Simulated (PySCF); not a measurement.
**di-propylamine (C6H15N): geometry, NMR shifts and electronic excitations**

Aim: predict the NMR shifts and electronic excitations of di-propylamine (C6H15N) (`CCCNCCC`).

Programs: PySCF 2.14.0, with density-fitted response routines of our own. Each step states its level of theory. These are calculated values for one molecule in the gas phase, unless marked as measured. Atoms are numbered from 0 throughout.

**1. Starting geometry**

22 atoms, charge 0, multiplicity 1; geometry from: GFN2-xTB.

Bonds of the start (Å): C0–C1 1.52, C1–C2 1.53, C2–N3 1.45, N3–C4 1.45, C4–C5 1.53, C5–C6 1.52, C0–H7 1.09, C0–H8 1.09, C0–H9 1.09, C1–H10 1.09, C1–H11 1.09, C2–H12 1.11, C2–H13 1.10, N3–H14 1.02, C4–H15 1.10, C4–H16 1.11, C5–H17 1.09, C5–H18 1.09, C6–H19 1.09, C6–H20 1.09, C6–H21 1.09.

**2. Geometry optimisation at PBE0-D3(BJ)/def2-SVP**

The job: settings as JSON, then the geometry in Å.

```
{"job": {"xc": "PBE0", "basis": "def2-SVP", "d3": "d3bj", "grid": 1, "kind": "geom"}, "charge": 0, "multiplicity": 1}
C      3.698117    -0.201002     0.544447
C      2.474404    -0.339615    -0.351815
C      1.182240    -0.065730     0.411302
N      0.039290    -0.126861    -0.478604
C     -1.226686     0.066011     0.201397
C     -2.388580    -0.072330    -0.777171
C     -3.726923     0.206538    -0.105668
H      3.644516    -0.902520     1.374575
H      3.759198     0.805296     0.952223
H      4.608387    -0.400070    -0.016055
H      2.540571     0.359201    -1.186960
H      2.437343    -1.349780    -0.767253
H      1.094773    -0.777063     1.255126
H      1.212873     0.943478     0.835317
H      0.031828    -1.025726    -0.954531
H     -1.220519     1.076042     0.624894
H     -1.364966    -0.643951     1.039594
H     -2.231721     0.621849    -1.603899
H     -2.389658    -1.084296    -1.190093
H     -3.748309     1.216774     0.296492
H     -4.542320     0.102497    -0.817453
H     -3.894268    -0.490042     0.713286
```

**Question.** This job is followed by: GIAO PBE0/pcSseg-1 NMR shielding, non-relativistic, gas phase; TDDFT CAM-B3LYP/def2-SVPD, vertical, gas phase, core orbitals frozen in the response; GIAO CAM-B3LYP/pcSseg-1 NMR shielding, non-relativistic, gas phase. What will the session give for the following? point group; rotational constants (main isotopes); 13C shifts against TMS (PBE0/pcSseg-1, means over atoms taken as alike); 1H shifts against TMS (PBE0/pcSseg-1, means over atoms taken as alike); 15N shifts against NH3 (PBE0/pcSseg-1); lowest singlet (CAM-B3LYP/def2-SVPD); brightest single state of those computed; lowest triplet; vertical ionisation energy (ΔSCF); range of the shift of N3.

The runs gave:

| quantity | value |
| --- | --- |
| point group | Cs |
| rotational constants (main isotopes) | 13.08, 0.77, 0.75 GHz |
| 13C shifts against TMS (PBE0/pcSseg-1, means over atoms taken as alike) | 56.2, 27.5, 13.6 ppm |
| 1H shifts against TMS (PBE0/pcSseg-1, means over atoms taken as alike) | 2.39, 1.38, 0.98, -0.70 ppm |
| 15N shifts against NH3 (PBE0/pcSseg-1) | 64.9 ppm |
| lowest singlet (CAM-B3LYP/def2-SVPD) | 6.10 eV (203 nm), f = 0.001 |
| brightest single state of those computed | state 5, 7.58 eV, f = 0.052 |
| lowest triplet | 5.86 eV |
| vertical ionisation energy (ΔSCF) | 8.55 eV |
| range of the shift of N3 | 64.9 to 67.6 ppm |

**Reading.** Relaxing lowered the energy by 0.058 eV in 3 steps; the close pair that moved most is C0–H8, from 1.087 to 1.102 Å. C2, C4 (mean) (sp3 CH2 bonded to N) lies farthest downfield among carbon, at 56.2 ppm; pulled downfield by the heteroatom. The most deshielded hydrogen is H12, H13, H15, H16 (mean) (hydrogen on an sp3 CH2 bonded to N), at 2.39 ppm: its carbon carries N, which withdraws density. At PBE0/pcSseg-1: Shielding is most anisotropic at N3 (span 76 ppm, paramagnetic term -122 ppm). The first singlet state (HOMO→LUMO 0.63, HOMO→LUMO+2 0.22) lies at 6.10 eV and is weak; of the 10 states computed, the strongest absorption comes from state 5 at 7.58 eV. The lowest triplet lies 0.24 eV below the lowest singlet (triplets in Tamm-Dancoff, singlets in full TDDFT). At CAM-B3LYP/def2-SVPD, the highest states lie near or above the ionisation energy, where they hang on the basis. The orbital energy would give 7.77 eV for ionisation, ΔSCF gives 8.55 eV. The dipole moment, 0.81 D, compares with 1.07 D measured (one conformer here). Across the 2 runs the shift of N3 moves most, between 64.9 (PBE0/pcSseg-1) and 67.6 ppm (CAM-B3LYP/pcSseg-1). Part of that comes from the computed reference.

**Sources of the measured values.**

Muller, Mokrushina, Arlt, J. Chem. Eng. Data 57 (2012) 1231, supporting information reports: dipole moment (phase not stated) 1.07 D.

Wall times with 22 atoms in the input: PBE0/pcSseg-1 NMR shielding, 32 s; CAM-B3LYP/pcSseg-1 NMR shielding, 41 s; PBE0-D3(BJ)/def2-SVP geometry optimisation, 56 s; TDDFT CAM-B3LYP/def2-SVPD, 3 min. They ran on one thread (processor not recorded). This isn't a like-for-like benchmark.
